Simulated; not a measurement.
# GaSiH2 (doublet): PBE, r2SCAN, PBE0, B3LYP, wB97M-V, B2PLYP, RPA-PBE over vertical spin and charge gaps, cc-pVDZ

Aim: run GaSiH2 (doublet) with these functionals over vertical spin and charge gaps, and hold them against the top wave-function level at the same points.

Program: an electronic-structure code, Gaussian basis. Level of theory: cc-pVDZ, all electrons in the functionals, frozen cores in the correlation of double hybrids and RPA. These are calculated values, not measurements.

Plan: PBE, r2SCAN, PBE0, B3LYP, wB97M-V, B2PLYP, RPA-PBE, at charge 0, doublet; charge 0, quartet; charge 1, singlet; charge 1, triplet.

5 further runs of the same task are left out: 5 set aside as unsound or not needed.

## (1) What is computed

The geometry is a PBE0/def2-TZVP stationary point (not a proven minimum). No spin-orbit coupling is included. The filled d shell of Ga may be among the frozen orbitals whatever the setting's name suggests; the logs give the count.

4 atoms, charge 0, spin multiplicity 2.

Atoms are counted from 1 here; the program's logs count them from 0.

Bond lengths: Si1–Ga2 2.527 Å, Si1–H3 1.499 Å, Si1–H4 1.499 Å. Angles: Ga2–Si1–H3 127.3°, Ga2–Si1–H4 127.3°, H3–Si1–H4 105.5°.

Geometry (Å):

```xyz
4
GaH2Si
Si    0.00000    0.00000    1.74682
Ga    0.00000    0.00000   -0.78039
H     0.00000   -1.19330    2.65457
H     0.00000    1.19330    2.65457
```

No dispersion term is added; wB97M-V holds VV10 nonlocal correlation. B3LYP takes the VWN-RPA correlation.

The geometry shown and the zero of energy belong to the point charge 0, doublet. The yardstick, RCCSDTQ, and other wave-function levels (R restricted, U unrestricted, valence and pair active spaces) come from earlier runs.

## (2) PBE, charge 0, doublet

Input file in.yaml:

```yaml
crystal:
  periodic: [false, false, false]
  atoms:
    - {symbol: Si, position_ang: [0.000000, 0.000000, 1.746816]}
    - {symbol: Ga, position_ang: [0.000000, 0.000000, -0.780395]}
    - {symbol: H, position_ang: [0.000000, -1.193304, 2.654570]}
    - {symbol: H, position_ang: [0.000000, 1.193304, 2.654570]}
basis:
  gaussian: {orbitals: cc-pVDZ}
magnetization: {spin_polarized: true, initial_magnetization: 1}
hamiltonian: {xc: {name: PBE}}
output: {orbitals: {seedname: orbitals}}
```

Launch:

```sh
dft run in.yaml --threads 1 --pin off --events-out ev --progress --plain --max-ram 2560MiB --backend cpu
```

The log of the run, cut to the lines that bear on the results:

```text
Functional definition: PBE
  name "PBE"
  cite "Perdew, Burke & Ernzerhof, Phys. Rev. Lett. 77, 3865 (1996) doi:10.1103/PhysRevLett.77.3865"
  parent pbe
[...]
593 factors; integrals over basis functions are off by at most 1.4e-3 eV
[...]
mean field -60273.55460822 eV, -2215.0122769694 hartree, gradient 3.1e-5 eV, S^2 0.755085; 6 other end points of the search recorded, 0 dependent functions left out
reference -60273.55464142 eV, -2215.0122781894 hartree; 24, 23 occupied and 31, 32 virtual orbitals, 593 factors
Total energy: -60273.55464142 eV, -2215.0122781894 hartree
```

It took 3.6 s on 1 thread of AMD EPYC 7R13, shared host.

From the report: ⟨S²⟩ of the determinant 0.755 (pure doublet: 0.75).

## (3) PBE, charge 0, quartet

in.yaml: that of step 2 with these lines changed.

```diff
@@ -9,3 +9,3 @@
   gaussian: {orbitals: cc-pVDZ}
-magnetization: {spin_polarized: true, initial_magnetization: 1}
+magnetization: {spin_polarized: true, initial_magnetization: 3}
 hamiltonian: {xc: {name: PBE}}
```

The command is unchanged.

The log of the run, cut to the lines that bear on the results:

```text
Functional definition: PBE
  name "PBE"
  cite "Perdew, Burke & Ernzerhof, Phys. Rev. Lett. 77, 3865 (1996) doi:10.1103/PhysRevLett.77.3865"
  parent pbe
[...]
593 factors; integrals over basis functions are off by at most 1.4e-3 eV
[...]
mean field -60271.72406246 eV, -2214.9450056537 hartree, gradient 3.7e-5 eV, S^2 3.754037; 5 other end points of the search recorded, 0 dependent functions left out
reference -60271.72409923 eV, -2214.9450070046 hartree; 25, 22 occupied and 30, 33 virtual orbitals, 593 factors
Total energy: -60271.72409923 eV, -2214.9450070046 hartree
```

It took 2.4 s on 1 thread of AMD EPYC 7R13, shared host.

From the report: ⟨S²⟩ of the determinant 3.754 (pure quartet: 3.75).

From charge 0, doublet: +1.831 eV.

## (4) PBE, charge 1, singlet

in.yaml: that of step 3 with these lines changed.

```diff
@@ -9,3 +9,4 @@
   gaussian: {orbitals: cc-pVDZ}
-magnetization: {spin_polarized: true, initial_magnetization: 3}
+total_charge: 1
+magnetization: {spin_polarized: true, initial_magnetization: 0}
 hamiltonian: {xc: {name: PBE}}
```

Launched as before.

The log of the run, cut to the lines that bear on the results:

```text
Functional definition: PBE
  name "PBE"
  cite "Perdew, Burke & Ernzerhof, Phys. Rev. Lett. 77, 3865 (1996) doi:10.1103/PhysRevLett.77.3865"
  parent pbe
[...]
593 factors; integrals over basis functions are off by at most 1.4e-3 eV
[...]
mean field -60266.08156622 eV, -2214.7376477412 hartree, gradient 3.5e-5 eV, S^2 0.240567; 11 other end points of the search recorded, 0 dependent functions left out
reference -60266.08159999 eV, -2214.7376489823 hartree; 23, 23 occupied and 32, 32 virtual orbitals, 593 factors
Total energy: -60266.08159999 eV, -2214.7376489823 hartree
```

Run time: 4.8 s. Hardware: 1 thread of AMD EPYC 7R13, shared host.

From the report: ⟨S²⟩ of the determinant 0.241 (pure singlet: 0.00).

From charge 0, doublet: +7.473 eV.

## (5) PBE, charge 1, triplet

in.yaml: that of step 4 with these lines changed.

```diff
@@ -10,3 +10,3 @@
 total_charge: 1
-magnetization: {spin_polarized: true, initial_magnetization: 0}
+magnetization: {spin_polarized: true, initial_magnetization: 2}
 hamiltonian: {xc: {name: PBE}}
```

Same command.

The log of the run, cut to the lines that bear on the results:

```text
Functional definition: PBE
  name "PBE"
  cite "Perdew, Burke & Ernzerhof, Phys. Rev. Lett. 77, 3865 (1996) doi:10.1103/PhysRevLett.77.3865"
  parent pbe
[...]
593 factors; integrals over basis functions are off by at most 1.4e-3 eV
[...]
mean field -60265.54998050 eV, -2214.7181123265 hartree, gradient 3.9e-5 eV, S^2 2.004845; 3 other end points of the search recorded, 0 dependent functions left out
reference -60265.55001818 eV, -2214.7181137111 hartree; 24, 22 occupied and 31, 33 virtual orbitals, 593 factors
Total energy: -60265.55001818 eV, -2214.7181137111 hartree
```

Run time: 2.2 s. Hardware: 1 thread of AMD EPYC 7R13, shared host.

From the report: ⟨S²⟩ of the determinant 2.005 (pure triplet: 2.00).

From charge 0, doublet: +8.005 eV.

## (6) r2SCAN, charge 0, doublet

in.yaml: that of step 5 with these lines changed.

```diff
@@ -9,5 +9,3 @@
   gaussian: {orbitals: cc-pVDZ}
-total_charge: 1
-magnetization: {spin_polarized: true, initial_magnetization: 2}
-hamiltonian: {xc: {name: PBE}}
-output: {orbitals: {seedname: orbitals}}
+magnetization: {spin_polarized: true, initial_magnetization: 1}
+hamiltonian: {xc: {name: r2SCAN}}
```

Same command.

The log of the run, cut to the lines that bear on the results:

```text
Functional definition: r2SCAN
  name "r2SCAN"
  cite "Furness, Kaplan, Ning, Perdew & Sun, J. Phys. Chem. Lett. 11, 8208 (2020) doi:10.1021/acs.jpclett.0c02405"
  cite "Furness, Kaplan, Ning, Perdew & Sun, J. Phys. Chem. Lett. 11, 9248 (2020) doi:10.1021/acs.jpclett.0c03077"
  parent r2scan
[...]
593 factors; integrals over basis functions are off by at most 1.4e-3 eV
[...]
mean field -60284.36976153 eV, -2215.4097265229 hartree, gradient 3.7e-5 eV, S^2 0.760031; 2 other end points of the search recorded, 0 dependent functions left out
reference -60284.36977380 eV, -2215.4097269738 hartree; 24, 23 occupied and 31, 32 virtual orbitals, 593 factors
Total energy: -60284.36977380 eV, -2215.4097269738 hartree
```

Run time: 3.6 s. Hardware: 1 thread of AMD EPYC 7R13, shared host.

From the report: ⟨S²⟩ of the determinant 0.760 (pure doublet: 0.75).

## (7) r2SCAN, charge 0, quartet

in.yaml: that of step 6 with these lines changed.

```diff
@@ -9,3 +9,3 @@
   gaussian: {orbitals: cc-pVDZ}
-magnetization: {spin_polarized: true, initial_magnetization: 1}
+magnetization: {spin_polarized: true, initial_magnetization: 3}
 hamiltonian: {xc: {name: r2SCAN}}
```

Launched as before.

The log of the run, cut to the lines that bear on the results:

```text
Functional definition: r2SCAN
  name "r2SCAN"
  cite "Furness, Kaplan, Ning, Perdew & Sun, J. Phys. Chem. Lett. 11, 8208 (2020) doi:10.1021/acs.jpclett.0c02405"
  cite "Furness, Kaplan, Ning, Perdew & Sun, J. Phys. Chem. Lett. 11, 9248 (2020) doi:10.1021/acs.jpclett.0c03077"
  parent r2scan
[...]
593 factors; integrals over basis functions are off by at most 1.4e-3 eV
[...]
mean field -60282.73366828 eV, -2215.3496012047 hartree, gradient 1.1e-5 eV, S^2 3.761811; 4 other end points of the search recorded, 0 dependent functions left out
reference -60282.73368109 eV, -2215.3496016757 hartree; 25, 22 occupied and 30, 33 virtual orbitals, 593 factors
Total energy: -60282.73368109 eV, -2215.3496016757 hartree
```

Run time: 5.5 s. Hardware: 1 thread of AMD EPYC 7R13, shared host.

From the report: ⟨S²⟩ of the determinant 3.762 (pure quartet: 3.75).

From charge 0, doublet: +1.636 eV.

## (8) r2SCAN, charge 1, singlet

in.yaml: that of step 7 with these lines changed.

```diff
@@ -9,3 +9,5 @@
   gaussian: {orbitals: cc-pVDZ}
-magnetization: {spin_polarized: true, initial_magnetization: 3}
+total_charge: 1
+magnetization: {spin_polarized: true, initial_magnetization: 0}
 hamiltonian: {xc: {name: r2SCAN}}
+output: {forces: true}
```

Launched as before.

The log of the run:

```text
Functional definition: r2SCAN
  name "r2SCAN"
  cite "Furness, Kaplan, Ning, Perdew & Sun, J. Phys. Chem. Lett. 11, 8208 (2020) doi:10.1021/acs.jpclett.0c02405"
  cite "Furness, Kaplan, Ning, Perdew & Sun, J. Phys. Chem. Lett. 11, 9248 (2020) doi:10.1021/acs.jpclett.0c03077"
  parent r2scan
  parameter k0 = 0.174
  parameter k1 = 0.065
  parameter a1 = 4.9479
  exchange = r2scan_x(k0 = k0, k1 = k1, a1 = a1)
  correlation = r2scan_c
593 factors; integrals over basis functions are off by at most 1.4e-3 eV
mean field evaluation 1: about -60275.7311 eV, gradient 9.4e0 eV
mean field evaluation 2: about -60275.9864 eV, gradient 7.7e0 eV
mean field evaluation 4: about -60276.6909 eV, gradient 2.2e-1 eV
mean field evaluation 8: about -60276.6860 eV, gradient 1.8e-3 eV
mean field evaluation 16: about -60276.7732 eV, gradient 2.3e-1 eV
mean field evaluation 32: about -60273.2435 eV, gradient 2.7e0 eV
mean field evaluation 64: about -60276.5788 eV, gradient 1.5e0 eV
mean field -60276.77466366 eV, -2215.1306118241 hartree, gradient 2.2e-5 eV, S^2 0.456800; 13 other end points of the search recorded, 0 dependent functions left out
the calculation of the forces begins
reference -60276.77467631 eV, -2215.1306122891 hartree; 23, 23 occupied and 32, 32 virtual orbitals, 593 factors
Total energy: -60276.77467631 eV, -2215.1306122891 hartree
Atom 0 at     0.000000     0.000000     1.746816 Å, force     0.000000    -0.000000     1.510784 eV/Å
Atom 1 at     0.000000     0.000000    -0.780395 Å, force     0.000000     0.000000    -1.395257 eV/Å
Atom 2 at     0.000000    -1.193304     2.654570 Å, force    -0.000000    -0.117604    -0.057763 eV/Å
Atom 3 at     0.000000     1.193304     2.654570 Å, force    -0.000000     0.117604    -0.057763 eV/Å
Dipole moment:    -0.000000     0.000000     0.431598 e Å
```

It took 12 s on 1 thread of AMD EPYC 7R13, shared host.

From the report: ⟨S²⟩ of the determinant 0.457 (pure singlet: 0.00).

From charge 0, doublet: +7.595 eV.

## (9) r2SCAN, charge 1, triplet

in.yaml: that of step 8 with these lines changed.

```diff
@@ -10,4 +10,3 @@
 total_charge: 1
-magnetization: {spin_polarized: true, initial_magnetization: 0}
+magnetization: {spin_polarized: true, initial_magnetization: 2}
 hamiltonian: {xc: {name: r2SCAN}}
-output: {forces: true}
```

Same command.

The log of the run, cut to the lines that bear on the results:

```text
Functional definition: r2SCAN
  name "r2SCAN"
  cite "Furness, Kaplan, Ning, Perdew & Sun, J. Phys. Chem. Lett. 11, 8208 (2020) doi:10.1021/acs.jpclett.0c02405"
  cite "Furness, Kaplan, Ning, Perdew & Sun, J. Phys. Chem. Lett. 11, 9248 (2020) doi:10.1021/acs.jpclett.0c03077"
  parent r2scan
[...]
593 factors; integrals over basis functions are off by at most 1.4e-3 eV
[...]
mean field -60276.37657571 eV, -2215.1159823619 hartree, gradient 6.1e-5 eV, S^2 2.014676; 0 other end points of the search recorded, 0 dependent functions left out
reference -60276.37658927 eV, -2215.1159828603 hartree; 24, 22 occupied and 31, 33 virtual orbitals, 593 factors
Total energy: -60276.37658927 eV, -2215.1159828603 hartree
```

It took 2.9 s on 1 thread of AMD EPYC 7R13, shared host.

From the report: ⟨S²⟩ of the determinant 2.015 (pure triplet: 2.00).

From charge 0, doublet: +7.993 eV.

## (10) PBE0, charge 0, doublet

in.yaml: that of step 9 with these lines changed.

```diff
@@ -9,4 +9,4 @@
   gaussian: {orbitals: cc-pVDZ}
-total_charge: 1
-magnetization: {spin_polarized: true, initial_magnetization: 2}
-hamiltonian: {xc: {name: r2SCAN}}
+magnetization: {spin_polarized: true, initial_magnetization: 1}
+hamiltonian: {xc: {name: PBE0}}
+output: {orbitals: {seedname: orbitals}}
```

Same command.

The log of the run, cut to the lines that bear on the results:

```text
Functional definition: PBE0
  name "PBE0"
  cite "Adamo & Barone, J. Chem. Phys. 110, 6158 (1999) doi:10.1063/1.478522"
  cite "Perdew, Burke & Ernzerhof, Phys. Rev. Lett. 77, 3865 (1996) doi:10.1103/PhysRevLett.77.3865"
  parent pbe
[...]
593 factors; integrals over basis functions are off by at most 1.4e-3 eV
[...]
mean field -60275.35782924 eV, -2215.0785441197 hartree, gradient 7.3e-5 eV, S^2 0.756876; 2 other end points of the search recorded, 0 dependent functions left out
reference -60275.35785408 eV, -2215.0785450326 hartree; 24, 23 occupied and 31, 32 virtual orbitals, 593 factors
Total energy: -60275.35785408 eV, -2215.0785450326 hartree
```

Wall time 2.1 s (1 thread of AMD EPYC 7R13, shared host).

From the report: ⟨S²⟩ of the determinant 0.757 (pure doublet: 0.75).

## (11) PBE0, charge 0, quartet

in.yaml: that of step 10 with these lines changed.

```diff
@@ -9,3 +9,3 @@
   gaussian: {orbitals: cc-pVDZ}
-magnetization: {spin_polarized: true, initial_magnetization: 1}
+magnetization: {spin_polarized: true, initial_magnetization: 3}
 hamiltonian: {xc: {name: PBE0}}
```

Launched as before.

The log of the run, cut to the lines that bear on the results:

```text
Functional definition: PBE0
  name "PBE0"
  cite "Adamo & Barone, J. Chem. Phys. 110, 6158 (1999) doi:10.1063/1.478522"
  cite "Perdew, Burke & Ernzerhof, Phys. Rev. Lett. 77, 3865 (1996) doi:10.1103/PhysRevLett.77.3865"
  parent pbe
[...]
593 factors; integrals over basis functions are off by at most 1.4e-3 eV
[...]
mean field -60273.58898420 eV, -2215.0135402633 hartree, gradient 2.5e-5 eV, S^2 3.757405; 1 other end points of the search recorded, 0 dependent functions left out
reference -60273.58901174 eV, -2215.0135412754 hartree; 25, 22 occupied and 30, 33 virtual orbitals, 593 factors
Total energy: -60273.58901174 eV, -2215.0135412754 hartree
```

Run time: 2.4 s. Hardware: 1 thread of AMD EPYC 7R13, shared host.

From the report: ⟨S²⟩ of the determinant 3.757 (pure quartet: 3.75).

From charge 0, doublet: +1.769 eV.

## (12) PBE0, charge 1, singlet

in.yaml: that of step 11 with these lines changed.

```diff
@@ -9,4 +9,5 @@
   gaussian: {orbitals: cc-pVDZ}
-magnetization: {spin_polarized: true, initial_magnetization: 3}
+total_charge: 1
+magnetization: {spin_polarized: true, initial_magnetization: 0}
 hamiltonian: {xc: {name: PBE0}}
-output: {orbitals: {seedname: orbitals}}
+output: {forces: true, orbitals: {seedname: orbitals}}
```

The command is unchanged.

The log of the run:

```text
Functional definition: PBE0
  name "PBE0"
  cite "Adamo & Barone, J. Chem. Phys. 110, 6158 (1999) doi:10.1063/1.478522"
  cite "Perdew, Burke & Ernzerhof, Phys. Rev. Lett. 77, 3865 (1996) doi:10.1103/PhysRevLett.77.3865"
  parent pbe
  parameter a = 0.25
  parameter kappa = 0.804
  parameter beta = 0.06672455060314922
  exchange = (1 - a)*pbe_x(kappa = kappa, mu = beta*pi^2/3) + a*exact_x
  correlation = pbe_c(beta = beta)
593 factors; integrals over basis functions are off by at most 1.4e-3 eV
mean field evaluation 1: about -60267.0316 eV, gradient 8.5e0 eV
mean field evaluation 2: about -60267.5649 eV, gradient 4.9e0 eV
mean field evaluation 4: about -60267.8328 eV, gradient 6.3e-1 eV
mean field evaluation 8: about -60267.8649 eV, gradient 1.5e-2 eV
mean field evaluation 16: about -60267.8780 eV, gradient 3.5e-1 eV
mean field evaluation 32: about -60267.8649 eV, gradient 7.3e-3 eV
mean field -60267.88063631 eV, -2214.8037623477 hartree, gradient 8.8e-6 eV, S^2 0.219197; 4 other end points of the search recorded, 0 dependent functions left out
the calculation of the forces begins
reference -60267.88066170 eV, -2214.8037632807 hartree; 23, 23 occupied and 32, 32 virtual orbitals, 593 factors
Total energy: -60267.88066170 eV, -2214.8037632807 hartree
Atom 0 at     0.000000     0.000000     1.746816 Å, force    -0.000000     0.000000     1.722707 eV/Å
Atom 1 at     0.000000     0.000000    -0.780395 Å, force     0.000000    -0.000000    -1.828149 eV/Å
Atom 2 at     0.000000    -1.193304     2.654570 Å, force     0.000000    -0.106619     0.052721 eV/Å
Atom 3 at     0.000000     1.193304     2.654570 Å, force     0.000000     0.106619     0.052721 eV/Å
Dipole moment:    -0.000000     0.000000     0.495672 e Å
```

Run time: 4 s. Hardware: 1 thread of AMD EPYC 7R13, shared host.

From the report: ⟨S²⟩ of the determinant 0.219 (pure singlet: 0.00).

From charge 0, doublet: +7.477 eV.

The fields below are evaluated on a grid from the run's orbitals.

Frontier orbitals at PBE0/cc-pVDZ (alpha spin), with the share of their density that lies nearest to each atom:

```
orbital  energy (eV)                                    lies on
 HOMO-1       -15.47           H3, H4 about 41 % each; Si1 18 %
   HOMO       -12.03  Ga2 53 %; Si1 31 %; H3, H4 about 8 % each
   LUMO        -9.27  Si1 60 %; Ga2 22 %; H3, H4 about 9 % each
```

ELF in a plane through or near 4 of the atoms.

Ten even steps from '0' (0.00) to '9' (1.00):
```
0000000000000000000000000000
0000000000000000000000000000
0000000000000000000000000000
0000000000000003453000000000
0000122100000139999620000000
0015887420001379999970000000
0049986421123589999981000000
0489853222366679999971000000
0699632432487124899620000000
0798526562495584164100000000
0798526552495574264100000000
0699622422487113899620000000
0489853222366679999971000000
0048986421123589999981000000
0015887410001379999970000000
0000132100000138999620000000
0000000000000003553000000000
0000000000000000000000000000
0000000000000000000000000000
0000000000000000000000000000
```
The map spans 9.9 Å across and 7.6 Å up, centred on the molecule. Atoms in the plane (x, y in Å): Si1 (0.2, 0.0), Ga2 (-2.3, 0.0), H3 (1.1, -1.2), H4 (1.1, 1.2).

log10 of the density (e/Å³) in the same plane.

Ten even steps from '0' (-4.0) to '9' (1.9):
```
0000000000000000000000000000
0000000000000000100000000000
0000000000001111111100000000
0001111111111222322210000000
0111222222222334443321000000
0122333333333445555332100000
1223344444444456665432100000
1234455555555566665432100000
1334567776556666665432100000
2334578996666897655432100000
2334578996666897655432100000
1334566776556666665432100000
1234455555555566665432100000
1223344444444456665432100000
0122333333333445555332100000
0112222222222334443321000000
0001111111111222322210000000
0000000000000111111100000000
0000000000000000000000000000
0000000000000000000000000000
```
The map spans 9.9 Å across and 7.6 Å up, centred on the molecule. Atoms in the plane (x, y in Å): Si1 (0.2, 0.0), Ga2 (-2.3, 0.0), H3 (1.1, -1.2), H4 (1.1, 1.2).

On the surface of density 0.002 e/bohr³ the electrostatic potential runs from 4.47 to 8.00 V.

The spin density lies nearest to Si1 55 % (both signs); Ga2 33 % (both signs); H3, H4 about 6 % each (both signs).

(Continued in part 2 of 3.)
